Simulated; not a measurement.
# C with one C vacancy: an atom moving towards a vacancy

A grid of calculations on C with one C vacancy (15 atoms in the cell), to see where the energy is lowest and how it rises around there.

A COD entry behind a cell of this session may itself be a prediction, so a difference from it is no test against experiment.

Method: DFT PBEsol, scalar-relativistic, plane waves, PAW.

11 further runs of the same task are left out: 11 set aside as unsound or not needed.

**1. The starting structure**

It takes space group P6_3/mmc (No. 194, hexagonal). The conventional cell has a = 2.499 Å, b = 2.499 Å, c = 4.161 Å, α = 90.00°, β = 90.00°, γ = 120.00°. Around C (site symmetry 3m) lie 4 C at 1.53 to 1.56 Å.

As a file:

```
C
1.0
     2.49871    0.00000    0.00000
    -1.24935    2.16394    0.00000
     0.00000    0.00000    4.16059
C
4
Direct
  0.33333 0.66667 0.06280
  0.66667 0.33333 0.56280
  0.33333 0.66667 0.43720
  0.66667 0.33333 0.93720
```

It is the result of an earlier relaxation at this level (volume 5.62 Å³/atom; gap on the mesh: 3.06 eV).

**2. C vacancy, atom 12 moved a little way towards it, host rigid**

The input, input.yaml:

```yaml
crystal:
  lattice:
    - [2.4987060507, 0.0, -4.1605867522]
    - [2.4987060507, 0.0, 4.1605867522]
    - [-2.4987060508, -4.327885833, 0.0]
  atoms:
    - { symbol: C, position: [0.3019331363, 0.3647335303, 0.1666666667] }
    - { symbol: C, position: [0.8019331363, 0.8647335303, 0.6666666667] }
    - { symbol: C, position: [0.3019331363, 0.3647335303, 0.6666666667] }
    - { symbol: C, position: [0.8852664697, 0.4480668637, 0.3333333333] }
    - { symbol: C, position: [0.3852664697, 0.9480668637, 0.3333333333] }
    - { symbol: C, position: [0.8852664697, 0.4480668637, 0.8333333333] }
    - { symbol: C, position: [0.3852664697, 0.9480668637, 0.8333333333] }
    - { symbol: C, position: [0.6147335303, 0.0519331363, 0.1666666667] }
    - { symbol: C, position: [0.1147335303, 0.5519331363, 0.1666666667] }
    - { symbol: C, position: [0.6147335303, 0.0519331363, 0.6666666667] }
    - { symbol: C, position: [0.1147335303, 0.5519331363, 0.6666666667] }
    - { symbol: C, position: [0.7542018721, 0.7175998986, 0.2985691931] }
    - { symbol: C, position: [0.1980668637, 0.1352664697, 0.3333333333] }
    - { symbol: C, position: [0.6980668637, 0.6352664697, 0.8333333333] }
    - { symbol: C, position: [0.1980668637, 0.1352664697, 0.8333333333] }
basis:
  ecutwfc: 420
kpoints:
  mp_grid: { grid: [6, 6, 6] }
hamiltonian:
  xc: pbesol
  pseudopotentials: { kind: paw, paw: { folder: soft_1 } }
scf:
  occupations: { method: gaussian, width: 0.05 }
output:
  forces: true
  stress: true
  eigenvalues: true
  write_density: true
  write_potential: true
  elf: true
  volumetric_format: npy
```

Command:

```
> dft run input.yaml --threads 4 --pin off --max-ram 8192MiB --backend cpu --events-out ev --progress --plain --runs-dir out
```

The log of the run, cut to the lines that bear on the results:

```text
Warning: <dir> the record states the generating functional pbe (its physics header spells it `PBE`), which answers neither for hamiltonian.xc's functional nor for the pbesol family's — results may be inconsistent (PPs are generated against a specific XC)
Warning: RAYON_NUM_THREADS=4 ignored (pool sized by the plan → 4); use --threads N
[...]
Pseudopotentials: kind: paw
Pseudopotential: C, paw, valence charge 4, recommended cutoff 420 eV (normal), <dir>
Functional definition: PBEsol
[...]
Crystal: 15 atoms, lattice volume = 89.986 Å³
Basis set: ecut = 420 eV, 1751 PW (Γ), exchange–correlation on 72×72×72 points (8 copies of the dense FFT grid, shifted against one another)
Bands: 45, of which v1, the nominal top of the filled ones, is band 30 counted from 1 (29 counted from 0)
Symmetry: 1 space group operations
[...]
SCF converged after 9 iterations
Free energy (F): -3691.076110 eV
[...]
E sigma→0 (E₀):  -3691.075226 eV
Entropy (-TS):   -0.001769 eV (-0.118 meV/atom)
Fermi energy:    12.688255 eV
[...]
--- Forces (eV/Å), atoms counted from 1 ---
  atom   1  C      0.05302341     1.64011381     1.44231258
  atom   2  C      1.54668463    -0.78172557     1.03506848
  atom   3  C     -0.34836889    -0.56942011     0.30787233
  atom   4  C      1.38014535     1.28551815    -1.13018531
  atom   5  C      0.13625415     0.36062315    -0.12958615
  atom   6  C      0.03958710    -0.21920354     0.52386495
  atom   7  C     -0.08505755    -0.22838485    -1.24121818
  atom   8  C     -0.29168959    -0.96904602     3.73384127
[...]
--- Stress (GPa, compression-positive) ---
      -25.143624     -10.778941     -10.995421
      -10.778941      -6.925217      -5.387519
      -10.995421      -5.387517      -1.372122
  P = ⅓ Tr σ = -11.1470 GPa (-111.470 kbar)
--- Band table (eV; the first three rows and the last of 112) ---
[...]
```

It took 15 s on 4 threads of Arm Neoverse V2, shared host; peak memory 0.6 GiB.

Density in a lattice plane of the grid's cell (edges 4.85 and 4.85 Å, at 0.667 of the third edge), which holds C.

Ten even steps from ' ' (0.15 e/Å³) to '@' (1.77 e/Å³):
```
==--::........::::--++**##%%%%%%%%%%@@@@%%%%%%**
--::........::----======++++++++##%%@@@@%%@@%%++
..      ..::----------::::::::==**%%@@%%%%%%++--
      ..::--====--::..    ....--**%%@@@@%%++::..
    ..::==++++--::..        ..--**%%%%##++::..  
  ..::++**##++--..          ::--++**++==::..    
..--**%%@@%%**--..        ..::--====--::..      
--**%%@@@@%%**--::........::--------::..      ..
**@@@@%%@@%%**==----------------::::....  ..::==
%%@@@@@@@@%%##******++++====--::::........::==**
##%%%%%%%%%%@@@@%%%%%%**==--::........::::--++**
====++++**%%@@@@@@@@%%++--::........::----======
::::::==**%%@@%%%%%%**--..    ....::----------::
  ....--**%%@@@@%%++--..      ..::--====--::....
    ..--++%%%%##++::..      ..::==++++--::..    
    ..--++**++==::        ..::==**##++--..      
  ..::--====--::..      ..--++%%@@%%**--..      
..::--==----::..      ::==**%%@@@@%%**--::......
--------::::....  ..::==**@@@@%%@@%%**==--------
++==--::::........::==**%%@@@@@@@@%%##********++
```
Columns run along the first of these edges and rows up along the second, over one cell in 24 and 20 even steps from the bottom left corner. Atoms in the plane (fractional): C at (0.80, 0.86), C at (0.30, 0.36), C at (0.61, 0.05), C at (0.11, 0.55).

ELF in the same plane.

Values, 12 rows by 12 columns:
```
0.71 0.37 0.37 0.44 0.57 0.79 0.70 0.68 0.90 0.66 0.13 0.69
0.28 0.13 0.37 0.57 0.58 0.51 0.39 0.54 0.66 0.17 0.19 0.59
0.05 0.26 0.70 0.78 0.51 0.15 0.09 0.38 0.72 0.74 0.64 0.27
0.23 0.53 0.66 0.70 0.39 0.10 0.14 0.50 0.81 0.77 0.35 0.06
0.57 0.17 0.16 0.66 0.55 0.37 0.47 0.53 0.57 0.43 0.17 0.29
0.70 0.16 0.63 0.89 0.65 0.68 0.75 0.54 0.44 0.41 0.39 0.70
0.70 0.64 0.90 0.64 0.17 0.66 0.69 0.38 0.40 0.46 0.56 0.78
0.38 0.54 0.66 0.18 0.20 0.56 0.29 0.15 0.39 0.57 0.56 0.51
0.09 0.38 0.71 0.69 0.57 0.24 0.06 0.28 0.69 0.78 0.51 0.15
0.13 0.50 0.79 0.71 0.29 0.06 0.23 0.54 0.67 0.70 0.38 0.09
0.48 0.55 0.55 0.38 0.15 0.29 0.55 0.18 0.14 0.65 0.54 0.36
0.77 0.55 0.43 0.38 0.39 0.71 0.67 0.16 0.66 0.90 0.66 0.69
```
Columns run along the first of these edges and rows up along the second, over one cell in 12 and 12 even steps from the bottom left corner. Atoms in the plane (fractional): C at (0.80, 0.86), C at (0.30, 0.36), C at (0.61, 0.05), C at (0.11, 0.55).

Both are smooth fields of the valence electrons: close to the nuclei they are not physical.

Outside the cores ELF peaks at 0.94 on the C–C line, 0.8 Å from C; 0.79 in the shell around C, 0.7 Å from C; 0.77 beside C, off the lines to its neighbours, 0.7 Å from C.

**3. Setting up the map**

Atoms count from 1 in the order of the input.

An atom moved over a plane that holds its own site and a neighbouring vacancy.

- path of C12 from its site (0) to the vacancy (1), 1.534 Å: 11 values from −0.125 to 1.125
- shift of C12 across the path, along a normal: 9 values from −0.500 to 0.500 Å

Nothing else is relaxed (all other atoms held at the sites of the perfect crystal). Points are written as (first, second).

Of the runs on the grid, 8 are shown in the steps below; the others differ only in the two coordinates.

**4. The run at (0.125, −0.125 Å)**

input.yaml: that of step 2 with these lines changed.

```diff
@@ -17,3 +17,3 @@
     - { symbol: C, position: [0.1147335303, 0.5519331363, 0.6666666667] }
-    - { symbol: C, position: [0.7542018721, 0.7175998986, 0.2985691931] }
+    - { symbol: C, position: [0.6798312394, 0.6470832139, 0.2934551753] }
     - { symbol: C, position: [0.1980668637, 0.1352664697, 0.3333333333] }
@@ -34,5 +34 @@
   eigenvalues: true
-  write_density: true
-  write_potential: true
-  elf: true
-  volumetric_format: npy
```

Command:

```
> dft run input.yaml --threads 4 --pin off --max-ram 8192MiB --backend cpu --events-out ev --progress --plain --runs-dir out
```

The log of the run, cut to the lines that bear on the results:

```text
Warning: <dir> the record states the generating functional pbe (its physics header spells it `PBE`), which answers neither for hamiltonian.xc's functional nor for the pbesol family's — results may be inconsistent (PPs are generated against a specific XC)
Warning: RAYON_NUM_THREADS=4 ignored (pool sized by the plan → 4); use --threads N
[...]
[... 3 set-up lines as earlier in the session ...]
[...]
Crystal: 15 atoms, lattice volume = 89.986 Å³
[...]
  atom   2  C      0.50276276     0.22569171     0.96734222
  atom   3  C     -0.47835781    -0.27102263     0.45373934
  atom   4  C      0.25140452     1.50087433    -0.25388066
  atom   5  C     -0.05023167     0.44558058    -0.06921595
  atom   6  C      0.02206403    -0.33579377     0.66397368
  atom   7  C     -0.02983906    -0.34181030    -1.16312854
  atom   8  C     -0.12299799    -0.70786153     3.13018738
[...]
--- Stress (GPa, compression-positive) ---
       -8.362115      -5.444973      -5.611264
       -5.444973     -10.252699      -4.284805
       -5.611264      -4.284804      -5.097295
  P = ⅓ Tr σ = -7.9040 GPa (-79.040 kbar)
--- Band table (eV; the first three rows and the last of 112) ---
[...]
```

Run time: 12 s. Hardware: 4 threads of Arm Neoverse V2, shared host; peak memory 0.58 GiB.

**5. Point (0.125, −0.375 Å)**

input.yaml: that of step 4 with these lines changed.

```diff
@@ -17,3 +17,3 @@
     - { symbol: C, position: [0.1147335303, 0.5519331363, 0.6666666667] }
-    - { symbol: C, position: [0.6798312394, 0.6470832139, 0.2934551753] }
+    - { symbol: C, position: [0.6173934228, 0.6133499372, 0.2553655258] }
     - { symbol: C, position: [0.1980668637, 0.1352664697, 0.3333333333] }
@@ -34 +34,5 @@
   eigenvalues: true
+  write_density: true
+  write_potential: true
+  elf: true
+  volumetric_format: npy
```

Command:

```
> dft run input.yaml --threads 4 --pin off --max-ram 8192MiB --backend cpu --events-out ev --progress --plain --runs-dir out
```

The log of the run, cut to the lines that bear on the results:

```text
[...]
SCF converged after 8 iterations
Free energy (F): -3690.379648 eV
[...]
E sigma→0 (E₀):  -3690.378706 eV
Entropy (-TS):   -0.001884 eV (-0.126 meV/atom)
Fermi energy:    12.892965 eV
[...]
--- Forces (eV/Å), atoms counted from 1 ---
  atom   1  C     -8.09498472     4.39019996     3.46380219
  atom   2  C     -0.32325114     0.21112333     1.49107425
  atom   3  C     -0.43655372     0.06997358     0.36700153
[...]
  atom   5  C     -0.03823014     0.39152485     0.26891812
  atom   6  C      0.02549117    -0.38433829     0.62001348
  atom   7  C     -0.03823718    -0.43592011    -1.12041255
  atom   8  C     -0.16137803    -0.95485951     2.86254365
[...]
--- Stress (GPa, compression-positive) ---
       11.380803     -11.554427     -10.108890
      -11.554426      -9.937515      -6.435633
      -10.108890      -6.435631      -3.445236
  P = ⅓ Tr σ = -0.6673 GPa (-6.673 kbar)
--- Band table (eV; the first three rows and the last of 112) ---
[...]
```

Run time: 14 s. Hardware: 4 threads of Arm Neoverse V2, shared host; peak memory 0.6 GiB.

Density in a lattice plane of the grid's cell (edges 4.85 and 4.85 Å, at 0.667 of the third edge), which holds C.

Ten even steps from ' ' (0.15 e/Å³) to '@' (1.78 e/Å³):
```
==--::........::::--++**##%%%%%%%%%%@@@@%%%%%%**
--::........::----========++++++##%%@@@@%%@@%%++
..      ..::----------::::::::==**%%@@%%%%%%++--
      ..::--====--::..    ....--**%%@@@@%%++::..
    ..::==++++--::..        ..--**%%%%##++::..  
  ..::++**##++--..          ::--++**++==::..    
..--++%%@@%%**--..        ..::--====--::..      
--**%%@@@@%%**--::........::--------::..      ..
**@@@@%%@@%%**==----------------::::....  ..::==
%%@@@@@@@@%%##******++++====--::::........::==**
##%%%%%%%%%%%%@@%%%%%%**==--::........::::--++**
====++++**%%@@@@@@@@%%++--::........::----======
::::::==**%%@@%%%%%%**--..    ....::----------::
  ....--++%%@@@@%%++--..      ..::--====--::....
    ..--++%%%%##++::..      ..::==++==--::..    
    ..--++**++==::        ..::==**##++--..      
  ..::--====--::..      ..--++%%@@%%**--..      
..::--------::..      ::==**%%@@@@%%**--::......
--------::::....  ..::==**@@@@%%@@%%**==--------
++==--::::........::==**%%@@@@@@@@%%##********++
```
Columns run along the first of these edges and rows up along the second, over one cell in 24 and 20 even steps from the bottom left corner. Atoms in the plane (fractional): C at (0.80, 0.86), C at (0.30, 0.36), C at (0.61, 0.05), C at (0.11, 0.55).

ELF in the same plane.

Ten even steps from '0' (0.04) to '9' (0.92):
```
875444445788755799963589
753234456787767898510378
421234556665456775100476
101256765432124554334653
002578875210013677776520
024688864100014789875200
345556653100135788752001
542013665323345666421013
630026886556665544322246
731269986678875444433578
755799963478864444445788
767898510367643334456788
456775101365321234555665
224665323542101356765432
013677765420002578875210
014788874100025788864100
135787642001245556653100
455665421013542124665323
766544322246630026886556
876444333578731279987678
```
Columns run along the first of these edges and rows up along the second, over one cell in 24 and 20 even steps from the bottom left corner. Atoms in the plane (fractional): C at (0.80, 0.86), C at (0.30, 0.36), C at (0.61, 0.05), C at (0.11, 0.55).

Both are smooth fields of the valence electrons: close to the nuclei they are not physical.

The highest ELF values outside the cores: 0.94 on the C–C line, 0.8 Å from C; 0.82 beside C, off the lines to its neighbours, 0.8 Å from C; 0.82 in the shell around C, 0.7 Å from C.

**6. Point (0.125, 0.125 Å)**

input.yaml: that of step 5 with these lines changed.

```diff
@@ -17,3 +17,3 @@
     - { symbol: C, position: [0.1147335303, 0.5519331363, 0.6666666667] }
-    - { symbol: C, position: [0.6173934228, 0.6133499372, 0.2553655258] }
+    - { symbol: C, position: [0.7422690561, 0.6808164906, 0.3315448247] }
     - { symbol: C, position: [0.1980668637, 0.1352664697, 0.3333333333] }
@@ -34,5 +34 @@
   eigenvalues: true
-  write_density: true
-  write_potential: true
-  elf: true
-  volumetric_format: npy
```

Command:

```
> dft run input.yaml --threads 4 --pin off --max-ram 8192MiB --backend cpu --events-out ev --progress --plain --runs-dir out
```

The log of the run, cut to the lines that bear on the results:

```text
Warning: <dir> the record states the generating functional pbe (its physics header spells it `PBE`), which answers neither for hamiltonian.xc's functional nor for the pbesol family's — results may be inconsistent (PPs are generated against a specific XC)
Warning: RAYON_NUM_THREADS=4 ignored (pool sized by the plan → 4); use --threads N
[...]
[... 3 set-up lines as earlier in the session ...]
[...]
Crystal: 15 atoms, lattice volume = 89.986 Å³
[...]
  atom   2  C      1.18038126    -0.72025901     0.47764076
  atom   3  C     -0.36603916    -0.58125360     0.46033766
  atom   4  C      0.93092017     0.46838147    -0.69809043
  atom   5  C      0.11605130     0.46445767    -0.40585290
  atom   6  C      0.00535467    -0.28930497     0.69567547
  atom   7  C     -0.03833148    -0.33549960    -1.16596587
  atom   8  C      0.01296378    -0.26531003     3.44404720
[...]
--- Stress (GPa, compression-positive) ---
      -16.998854      -3.258708      -3.108242
       -3.258708      -4.990710      -0.581501
       -3.108243      -0.581499      -2.910940
  P = ⅓ Tr σ = -8.3002 GPa (-83.002 kbar)
--- Band table (eV; the first three rows and the last of 112) ---
[...]
```

It took 11 s on 4 threads of Arm Neoverse V2, shared host; peak memory 0.59 GiB.

[end of part 1 of 3]
